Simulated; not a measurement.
# CH₆O₂Si: one molecule under many settings

How do the results and run time of CH₆O₂Si respond when the settings are drawn wide?

Method: the settings change from run to run; program: unnamed code, Gaussian basis.

## Step 1: The relaxed structure

The geometry comes from an earlier relaxation with PBE0-D4 in a triple-zeta def2 set; it is a stationary point, not always the lowest conformer.

SMILES `C[SiH](O)O`, 10 atoms, charge 0, spin multiplicity 1.

Atoms are counted from 1 here; the program's logs count them from 0.

Bond lengths: C1–Si2 1.852 Å, C1–H5 1.093 Å, C1–H6 1.093 Å, C1–H7 1.092 Å, Si2–O3 1.647 Å, Si2–O4 1.647 Å, Si2–H8 1.484 Å, O3–H9 0.958 Å, O4–H10 0.958 Å. Angles: Si2–C1–H5 111.0°, Si2–C1–H6 110.6°, Si2–C1–H7 110.8°, H5–C1–H6 107.7°, H5–C1–H7 108.3°, H6–C1–H7 108.3°, C1–Si2–O3 105.2°, C1–Si2–O4 112.8°, C1–Si2–H8 113.0°, O3–Si2–O4 112.2°, O3–Si2–H8 110.8°, O4–Si2–H8 103.1°, Si2–O3–H9 117.2°, Si2–O4–H10 117.6°.

## Step 2: BLYP/pcseg-2

Set apart from the defaults: charge -1, multiplicity 2, D3(BJ) with three-body dispersion, the search for lower states set to off.

in.yaml reads:

```yaml
crystal:
  periodic: [false, false, false]
  atoms:
    - {symbol: C, position_ang: [-1.293045, 0.347810, -0.146437]}
    - {symbol: Si, position_ang: [0.517513, 0.180008, 0.206826]}
    - {symbol: O, position_ang: [0.650426, -1.156001, 1.160823]}
    - {symbol: O, position_ang: [1.425043, 0.058513, -1.161614]}
    - {symbol: H, position_ang: [-1.681107, -0.549765, -0.635582]}
    - {symbol: H, position_ang: [-1.853443, 0.489093, 0.780777]}
    - {symbol: H, position_ang: [-1.484434, 1.203829, -0.797368]}
    - {symbol: H, position_ang: [1.088630, 1.369882, 0.884667]}
    - {symbol: H, position_ang: [1.521460, -1.366939, 1.499789]}
    - {symbol: H, position_ang: [1.192056, -0.627628, -1.788880]}
basis:
  gaussian: {orbitals: pcseg-2}
total_charge: -1
magnetization: {spin_polarized: true, initial_magnetization: 1}
hamiltonian: {xc: {name: BLYP}, dispersion: d3bjatm}
scf: {lower_state_search: off}
output: {forces: true}
```

The run is started by

```console
$ dft run in.yaml --threads 2 --pin off --events-out ev --progress --plain --max-ram 32768MiB --backend cpu
```

Log:

```text
Functional definition: BLYP
  name "BLYP"
  cite "Becke, Phys. Rev. A 38, 3098 (1988) doi:10.1103/PhysRevA.38.3098"
  cite "Lee, Yang & Parr, Phys. Rev. B 37, 785 (1988) doi:10.1103/PhysRevB.37.785"
  parameter beta = 0.0042
  parameter a = 0.04918
  parameter b = 0.132
  parameter c = 0.2533
  parameter d = 0.349
  exchange = b88_x(beta = beta)
  correlation = lyp_c(a = a, b = b, c = c, d = d)
these checks for a lower state are left out or cut short: stability, starts, cluster_reference, orbital_swaps, neighbouring_geometries, increment
1038 factors; their error is unknown
mean field evaluation 1: about -13098.0611 eV, gradient 5.3e1 eV
mean field evaluation 2: about -13070.1324 eV, gradient 9.1e1 eV
mean field evaluation 4: about -13108.8025 eV, gradient 1.2e1 eV
mean field evaluation 8: about -13109.7001 eV, gradient 4.5e-1 eV
mean field evaluation 16: about -13109.6547 eV, gradient 3.7e-4 eV
mean field -13109.65465962 eV, -481.7709226978 hartree, gradient 5.3e-6 eV, S^2 0.750234; 0 other end points of the search recorded, 0 dependent functions left out
the calculation of the forces begins
reference -13109.65501770 eV, -481.7709358572 hartree; 22, 21 occupied and 186, 187 virtual orbitals, 1038 factors
Total energy: -13110.02464838 eV, -481.7845195342 hartree
Atom 0 at    -1.293045     0.347810    -0.146437 Å, force    -0.164627     0.028450     0.052925 eV/Å
Atom 1 at     0.517513     0.180008     0.206826 Å, force     0.273071    -0.330263    -0.143255 eV/Å
Atom 2 at     0.650426    -1.156001     1.160823 Å, force    -1.404193    -0.069194     0.123350 eV/Å
Atom 3 at     1.425043     0.058513    -1.161614 Å, force     0.789587     1.210610     0.265306 eV/Å
Atom 4 at    -1.681107    -0.549765    -0.635582 Å, force     0.025108    -0.084206    -0.104544 eV/Å
Atom 5 at    -1.853443     0.489093     0.780777 Å, force    -0.303600     0.064576     0.383726 eV/Å
Atom 6 at    -1.484434     1.203829    -0.797368 Å, force    -0.139685     0.297136    -0.309867 eV/Å
Atom 7 at     1.088630     1.369882     0.884667 Å, force    -0.082713     0.261308     0.062200 eV/Å
Atom 8 at     1.521460    -1.366939     1.499789 Å, force     1.388881    -0.412425     0.515727 eV/Å
Atom 9 at     1.192056    -0.627628    -1.788880 Å, force    -0.381828    -0.965992    -0.845570 eV/Å
Dipole moment:    -0.139862     0.335107     0.188149 e Å
Checks for a lower state left out: stability, starts, cluster_reference, orbital_swaps, neighbouring_geometries, increment
```

Wall time 4.7 s (2 threads, shared host); peak memory 0.27 GiB.

Largest force 1.538 eV/Å, ⟨S²⟩ 0.750.

## Step 3: PBE/aug-cc-pVDZ

This run has charge -1, multiplicity 2, restricted open-shell orbitals, a point charge of 0.50 e beside it, D4 dispersion.

in.yaml, as its differences from that of step 2:

```diff
@@ -14,7 +14,6 @@
 basis:
-  gaussian: {orbitals: pcseg-2}
+  gaussian: {orbitals: aug-cc-pVDZ, point_charges: [{charge: 0.50, position_ang: [5.104, -0.258, -0.665]}]}
 total_charge: -1
-magnetization: {spin_polarized: true, initial_magnetization: 1}
-hamiltonian: {xc: {name: BLYP}, dispersion: d3bjatm}
-scf: {lower_state_search: off}
+magnetization: {spin_polarized: false, initial_magnetization: 1}
+hamiltonian: {xc: {name: PBE}, dispersion: d4}
 output: {forces: true}
```

Launched as before.

Log:

```text
Functional definition: PBE
  name "PBE"
  cite "Perdew, Burke & Ernzerhof, Phys. Rev. Lett. 77, 3865 (1996) doi:10.1103/PhysRevLett.77.3865"
  parent pbe
  parameter kappa = 0.804
  parameter beta = 0.06672455060314922
  exchange = pbe_x(kappa = kappa, mu = beta*pi^2/3)
  correlation = pbe_c(beta = beta)
1295 factors; their error is unknown
mean field evaluation 1: about -13093.0980 eV, gradient 6.4e1 eV
mean field evaluation 2: about -13075.5303 eV, gradient 1.1e2 eV
mean field evaluation 4: about -13101.6455 eV, gradient 6.0e0 eV
mean field evaluation 8: about -13101.7169 eV, gradient 2.4e-1 eV
mean field evaluation 16: about -13101.6656 eV, gradient 3.3e-4 eV
mean field evaluation 32: about -13091.2126 eV, gradient 6.5e1 eV
mean field -13101.66563365 eV, -481.4773314088 hartree, gradient 3.7e-5 eV, S^2 0.750000; 3 other end points of the search recorded, 0 dependent functions left out
the calculation of the forces begins
reference -13101.66569376 eV, -481.4773336178 hartree; 22, 21 occupied and 128, 129 virtual orbitals, 1295 factors
Total energy: -13101.87189855 eV, -481.4849115039 hartree
Atom 0 at    -1.293045     0.347810    -0.146437 Å, force    -0.087468     0.072161     0.078433 eV/Å
Atom 1 at     0.517513     0.180008     0.206826 Å, force    -0.247741     0.905131     0.071793 eV/Å
Atom 2 at     0.650426    -1.156001     1.160823 Å, force    -0.768622    -1.269820     0.799244 eV/Å
Atom 3 at     1.425043     0.058513    -1.161614 Å, force     1.074069     0.507236    -1.026398 eV/Å
Atom 4 at    -1.681107    -0.549765    -0.635582 Å, force    -0.135161    -0.377356    -0.179366 eV/Å
Atom 5 at    -1.853443     0.489093     0.780777 Å, force    -0.194828     0.076040     0.413095 eV/Å
Atom 6 at    -1.484434     1.203829    -0.797368 Å, force    -0.026998     0.377786    -0.251970 eV/Å
Atom 7 at     1.088630     1.369882     0.884667 Å, force     0.150474     0.302719     0.167784 eV/Å
Atom 8 at     1.521460    -1.366939     1.499789 Å, force     0.835209    -0.097147     0.245100 eV/Å
Atom 9 at     1.192056    -0.627628    -1.788880 Å, force    -0.073703    -0.567007    -0.461938 eV/Å
Dipole moment:    -3.207403    -0.014995     0.083929 e Å
```

It took 15 s on 2 threads, shared host; peak memory 0.33 GiB.

Largest force 1.686 eV/Å.

## Step 4: wB97M-V/6-31G

Options: atoms shaken by 0.15 Å, finite nuclei.

in.yaml reads:

```yaml
crystal:
  periodic: [false, false, false]
  atoms:
    - {symbol: C, position_ang: [-1.526621, 0.249727, -0.279425]}
    - {symbol: Si, position_ang: [0.330547, 0.091924, 0.433422]}
    - {symbol: O, position_ang: [0.741486, -1.106453, 1.018095]}
    - {symbol: O, position_ang: [1.505507, -0.292940, -1.239690]}
    - {symbol: H, position_ang: [-1.794651, -0.724285, -0.719687]}
    - {symbol: H, position_ang: [-1.778443, 0.517136, 0.850444]}
    - {symbol: H, position_ang: [-1.349468, 1.405282, -0.596980]}
    - {symbol: H, position_ang: [1.319970, 1.571397, 0.719036]}
    - {symbol: H, position_ang: [1.533551, -1.572559, 1.459596]}
    - {symbol: H, position_ang: [1.222383, -0.684859, -1.741453]}
basis:
  gaussian: {orbitals: 6-31G, nuclear_model: gaussian}
hamiltonian: {xc: {name: wB97M-V}}
```

Launched as before.

Log:

```text
Functional definition: wB97M-V
  name "wB97M-V"
  cite "Mardirossian & Head-Gordon, J. Chem. Phys. 144, 214110 (2016) doi:10.1063/1.4952647"
  cite "Becke, J. Chem. Phys. 107, 8554 (1997) doi:10.1063/1.475007"
  cite "Vydrov & Van Voorhis, J. Chem. Phys. 133, 244103 (2010) doi:10.1063/1.3521275"
  # Of w^i u^j: cxij and so on, Table III.
  parameter omega = 0.3/bohr
  parameter cx = 0.15
  parameter cx01 = 1.007
  parameter cx10 = 0.259
  parameter css00 = 0.443
  parameter css04 = -1.437
  parameter css10 = -4.535
  parameter css20 = -3.390
  parameter css43 = 4.278
  parameter cos00 = 1.000
  parameter cos10 = 1.358
  parameter cos20 = 2.924
  parameter cos21 = -8.812
  parameter cos60 = -1.390
  parameter cos61 = 9.142
  parameter b = 6.0
  parameter c = 0.01
  gx(w, u) = 1 - cx + cx01*u + cx10*w
  gss(w, u) = css00 + css04*u^4 + css10*w + css20*w^2 + css43*w^4*u^3
  gos(w, u) = cos00 + cos10*w + (cos20 + cos21*u)*w^2 + (cos60 + cos61*u)*w^6
  exchange = spin_sum(e_x_unif_sr(omega)*gx(b97_w, b97_u_x)) + cx*exact_x_sr(omega) + exact_x_lr(omega)
  correlation = spin_sum(e_c_pw_mod_same_spin*gss(b97_w, b97_u_same))
      + integral(e_c_pw_mod_opposite_spin*gos(b97_w_opposite, b97_u_opposite)) + vv10(b, c)
615 factors; integrals over basis functions are off by at most 2.2e-4 eV
259 factors; integrals over basis functions are off by at most 4.2e-6 eV
mean field evaluation 1: about -13083.7682 eV, gradient 7.0e1 eV
mean field evaluation 2: about -13081.5872 eV, gradient 8.0e1 eV
mean field evaluation 4: about -13092.9917 eV, gradient 3.8e0 eV
mean field evaluation 8: about -13093.1224 eV, gradient 2.3e-1 eV
mean field evaluation 16: about -13093.1227 eV, gradient 3.7e-5 eV
mean field -13093.12268785 eV, -481.1633839413 hartree, gradient 3.7e-5 eV, S^2 0.000000; 0 other end points of the search recorded, 0 dependent functions left out
reference -13093.12272444 eV, -481.1633852858 hartree; 21, 21 occupied and 31, 31 virtual orbitals, 615 factors
Total energy: -13093.12272444 eV, -481.1633852858 hartree
```

It took 6 s on 2 threads, shared host.

## Step 5: wPBEh/def2-mTZVP

This run has relativity set to none, the search for lower states set to full.

in.yaml reads:

```yaml
crystal:
  periodic: [false, false, false]
  atoms:
    - {symbol: C, position_ang: [-1.293045, 0.347810, -0.146437]}
    - {symbol: Si, position_ang: [0.517513, 0.180008, 0.206826]}
    - {symbol: O, position_ang: [0.650426, -1.156001, 1.160823]}
    - {symbol: O, position_ang: [1.425043, 0.058513, -1.161614]}
    - {symbol: H, position_ang: [-1.681107, -0.549765, -0.635582]}
    - {symbol: H, position_ang: [-1.853443, 0.489093, 0.780777]}
    - {symbol: H, position_ang: [-1.484434, 1.203829, -0.797368]}
    - {symbol: H, position_ang: [1.088630, 1.369882, 0.884667]}
    - {symbol: H, position_ang: [1.521460, -1.366939, 1.499789]}
    - {symbol: H, position_ang: [1.192056, -0.627628, -1.788880]}
basis:
  gaussian: {orbitals: def2-mTZVP}
hamiltonian: {xc: {name: wPBEh}, pseudopotentials: {relativity: none}}
scf: {lower_state_search: full}
output: {forces: true}
```

Same command.

Log:

```text
Functional definition: wPBEh
  name "wPBEh"
  cite "Heyd, Scuseria & Ernzerhof, J. Chem. Phys. 118, 8207 (2003) doi:10.1063/1.1564060"
  cite "Krukau, Vydrov, Izmaylov & Scuseria, J. Chem. Phys. 125, 224106 (2006) doi:10.1063/1.2404663"
  cite "Heyd & Scuseria, J. Chem. Phys. 120, 7274 (2004) doi:10.1063/1.1668634"
  cite "Ernzerhof & Perdew, J. Chem. Phys. 109, 3313 (1998) doi:10.1063/1.476928"
  cite "Perdew, Burke & Ernzerhof, Phys. Rev. Lett. 77, 3865 (1996) doi:10.1103/PhysRevLett.77.3865"
  parent pbe
  parameter a = 0.25
  parameter omega = 0.11/bohr
  exchange = wpbe_x - a*pbe_x_sr(omega) + a*exact_x_sr(omega)
  correlation = pbe_c
996 factors; integrals over basis functions are off by at most 9.9e-4 eV
124 factors; integrals over basis functions are off by at most 5.0e-7 eV
mean field evaluation 1: about -13090.4171 eV, gradient 8.6e1 eV
mean field evaluation 2: about -13090.5068 eV, gradient 8.6e1 eV
mean field evaluation 4: about -13102.7421 eV, gradient 1.5e1 eV
mean field evaluation 8: about -13103.1820 eV, gradient 5.4e-1 eV
mean field evaluation 16: about -13103.1828 eV, gradient 5.7e-5 eV
mean field -13103.18282439 eV, -481.5330871400 hartree, gradient 5.7e-5 eV, S^2 0.000000; 0 other end points of the search recorded, 0 dependent functions left out
the calculation of the forces begins
reference -13103.18286370 eV, -481.5330885845 hartree; 21, 21 occupied and 86, 86 virtual orbitals, 996 factors
Total energy: -13103.18286370 eV, -481.5330885845 hartree
Atom 0 at    -1.293045     0.347810    -0.146437 Å, force    -0.047077     0.008786     0.001016 eV/Å
Atom 1 at     0.517513     0.180008     0.206826 Å, force    -0.058083     0.241764     0.092762 eV/Å
Atom 2 at     0.650426    -1.156001     1.160823 Å, force    -0.137317    -0.203975     0.122842 eV/Å
Atom 3 at     1.425043     0.058513    -1.161614 Å, force     0.215106     0.119797    -0.141542 eV/Å
Atom 4 at    -1.681107    -0.549765    -0.635582 Å, force    -0.039412     0.020835     0.004606 eV/Å
Atom 5 at    -1.853443     0.489093     0.780777 Å, force    -0.036586     0.000162    -0.031441 eV/Å
Atom 6 at    -1.484434     1.203829    -0.797368 Å, force    -0.035445    -0.017461     0.007643 eV/Å
Atom 7 at     1.088630     1.369882     0.884667 Å, force     0.011471     0.008828    -0.001172 eV/Å
Atom 8 at     1.521460    -1.366939     1.499789 Å, force     0.160143    -0.048421     0.066138 eV/Å
Atom 9 at     1.192056    -0.627628    -1.788880 Å, force    -0.032800    -0.130314    -0.120852 eV/Å
Dipole moment:    -0.026419    -0.159789    -0.080650 e Å
```

Run time: 5 s. Hardware: 2 threads, shared host.

Largest force 0.284 eV/Å, dipole 0.87 D.

## Step 6: PBE/def2-TZVPD

Options: charge -1, multiplicity 2, atoms shaken by 0.15 Å, a point charge of 0.50 e beside it, D4 dispersion.

in.yaml reads:

```yaml
crystal:
  periodic: [false, false, false]
  atoms:
    - {symbol: C, position_ang: [-1.280345, 0.443877, -0.123449]}
    - {symbol: Si, position_ang: [0.608874, 0.472585, 0.158249]}
    - {symbol: O, position_ang: [0.789923, -1.447382, 0.826844]}
    - {symbol: O, position_ang: [1.622915, 0.076412, -1.157604]}
    - {symbol: H, position_ang: [-1.724769, -0.398041, -0.508341]}
    - {symbol: H, position_ang: [-1.886354, 0.405171, 0.582772]}
    - {symbol: H, position_ang: [-1.432117, 1.338853, -0.713416]}
    - {symbol: H, position_ang: [1.011047, 1.286680, 0.961807]}
    - {symbol: H, position_ang: [1.564100, -1.798587, 1.658975]}
    - {symbol: H, position_ang: [1.097506, -0.550460, -1.920742]}
basis:
  gaussian: {orbitals: def2-TZVPD, point_charges: [{charge: 0.50, position_ang: [4.307, -0.712, -0.075]}]}
total_charge: -1
magnetization: {spin_polarized: true, initial_magnetization: 1}
hamiltonian: {xc: {name: PBE}, dispersion: d4}
```

Launched as before.

Log:

```text
Functional definition: PBE
  name "PBE"
  cite "Perdew, Burke & Ernzerhof, Phys. Rev. Lett. 77, 3865 (1996) doi:10.1103/PhysRevLett.77.3865"
  parent pbe
  parameter kappa = 0.804
  parameter beta = 0.06672455060314922
  exchange = pbe_x(kappa = kappa, mu = beta*pi^2/3)
  correlation = pbe_c(beta = beta)
1123 factors; their error is unknown
mean field evaluation 1: about -13090.0297 eV, gradient 4.7e1 eV
mean field evaluation 2: about -13016.7964 eV, gradient 1.2e2 eV
mean field evaluation 4: about -13099.1285 eV, gradient 8.5e0 eV
mean field evaluation 8: about -13099.4956 eV, gradient 2.5e-1 eV
mean field evaluation 16: about -13099.4604 eV, gradient 1.2e-3 eV
mean field evaluation 32: about -13097.3122 eV, gradient 4.7e0 eV
mean field -13099.46036164 eV, -481.3962891572 hartree, gradient 4.2e-5 eV, S^2 0.750445; 3 other end points of the search recorded, 0 dependent functions left out
reference -13099.46042055 eV, -481.3962913220 hartree; 22, 21 occupied and 192, 193 virtual orbitals, 1123 factors
Total energy: -13099.66731793 eV, -481.4038946604 hartree
```

Run time: 13 s. Hardware: 2 threads, shared host; peak memory 0.44 GiB.

⟨S²⟩ 0.750.

## Step 7: wB97M-V/cc-pVDZ

in.yaml reads:

```yaml
crystal:
  periodic: [false, false, false]
  atoms:
    - {symbol: C, position_ang: [-1.293045, 0.347810, -0.146437]}
    - {symbol: Si, position_ang: [0.517513, 0.180008, 0.206826]}
    - {symbol: O, position_ang: [0.650426, -1.156001, 1.160823]}
    - {symbol: O, position_ang: [1.425043, 0.058513, -1.161614]}
    - {symbol: H, position_ang: [-1.681107, -0.549765, -0.635582]}
    - {symbol: H, position_ang: [-1.853443, 0.489093, 0.780777]}
    - {symbol: H, position_ang: [-1.484434, 1.203829, -0.797368]}
    - {symbol: H, position_ang: [1.088630, 1.369882, 0.884667]}
    - {symbol: H, position_ang: [1.521460, -1.366939, 1.499789]}
    - {symbol: H, position_ang: [1.192056, -0.627628, -1.788880]}
basis:
  gaussian: {orbitals: cc-pVDZ}
hamiltonian: {xc: {name: wB97M-V}}
output: {forces: true}
```

Launched as before.

Log:

```text
Functional definition: wB97M-V
  name "wB97M-V"
  cite "Mardirossian & Head-Gordon, J. Chem. Phys. 144, 214110 (2016) doi:10.1063/1.4952647"
  cite "Becke, J. Chem. Phys. 107, 8554 (1997) doi:10.1063/1.475007"
  cite "Vydrov & Van Voorhis, J. Chem. Phys. 133, 244103 (2010) doi:10.1063/1.3521275"
  # Of w^i u^j: cxij and so on, Table III.
  parameter omega = 0.3/bohr
  parameter cx = 0.15
  parameter cx01 = 1.007
  parameter cx10 = 0.259
  parameter css00 = 0.443
  parameter css04 = -1.437
  parameter css10 = -4.535
  parameter css20 = -3.390
  parameter css43 = 4.278
  parameter cos00 = 1.000
  parameter cos10 = 1.358
  parameter cos20 = 2.924
  parameter cos21 = -8.812
  parameter cos60 = -1.390
  parameter cos61 = 9.142
  parameter b = 6.0
  parameter c = 0.01
  gx(w, u) = 1 - cx + cx01*u + cx10*w
  gss(w, u) = css00 + css04*u^4 + css10*w + css20*w^2 + css43*w^4*u^3
  gos(w, u) = cos00 + cos10*w + (cos20 + cos21*u)*w^2 + (cos60 + cos61*u)*w^6
  exchange = spin_sum(e_x_unif_sr(omega)*gx(b97_w, b97_u_x)) + cx*exact_x_sr(omega) + exact_x_lr(omega)
  correlation = spin_sum(e_c_pw_mod_same_spin*gss(b97_w, b97_u_same))
      + integral(e_c_pw_mod_opposite_spin*gos(b97_w_opposite, b97_u_opposite)) + vv10(b, c)
829 factors; integrals over basis functions are off by at most 1.2e-3 eV
272 factors; integrals over basis functions are off by at most 6.3e-6 eV
mean field evaluation 1: about -13099.6564 eV, gradient 6.1e1 eV
mean field evaluation 2: about -13100.5628 eV, gradient 5.9e1 eV
mean field evaluation 4: about -13106.4028 eV, gradient 1.4e0 eV
mean field evaluation 8: about -13106.5330 eV, gradient 2.2e-2 eV
mean field evaluation 16: about -13106.5330 eV, gradient 3.0e-5 eV
mean field -13106.53303977 eV, -481.6562052843 hartree, gradient 3.0e-5 eV, S^2 0.000000; 0 other end points of the search recorded, 0 dependent functions left out
the calculation of the forces begins
reference -13106.53307977 eV, -481.6562067545 hartree; 21, 21 occupied and 69, 69 virtual orbitals, 829 factors
Total energy: -13106.53307977 eV, -481.6562067545 hartree
Atom 0 at    -1.293045     0.347810    -0.146437 Å, force     0.069397    -0.014993     0.020746 eV/Å
Atom 1 at     0.517513     0.180008     0.206826 Å, force    -0.543426     0.925385     0.333101 eV/Å
Atom 2 at     0.650426    -1.156001     1.160823 Å, force    -0.265542    -0.952473     0.577308 eV/Å
Atom 3 at     1.425043     0.058513    -1.161614 Å, force     0.800536     0.188648    -0.801155 eV/Å
Atom 4 at    -1.681107    -0.549765    -0.635582 Å, force    -0.094131    -0.226048    -0.124688 eV/Å
Atom 5 at    -1.853443     0.489093     0.780777 Å, force    -0.139041     0.038178     0.230558 eV/Å
Atom 6 at    -1.484434     1.203829    -0.797368 Å, force    -0.049202     0.217824    -0.161457 eV/Å
Atom 7 at     1.088630     1.369882     0.884667 Å, force     0.033509     0.094472     0.010949 eV/Å
Atom 8 at     1.521460    -1.366939     1.499789 Å, force     0.311103    -0.032494     0.106003 eV/Å
Atom 9 at     1.192056    -0.627628    -1.788880 Å, force    -0.123204    -0.238498    -0.191366 eV/Å
Dipole moment:    -0.015244    -0.189884    -0.094272 e Å
```

It took 11 s on 2 threads, shared host; peak memory 0.27 GiB.

Largest force 1.148 eV/Å, dipole 1.02 D.

[end of part 1 of 2]

Hardware used for the timed runs behind this: 2 threads (processor not recorded), plus one NVIDIA H100 GPU for one of the runs. Some GPUs were shared with other jobs. The program was a development build.
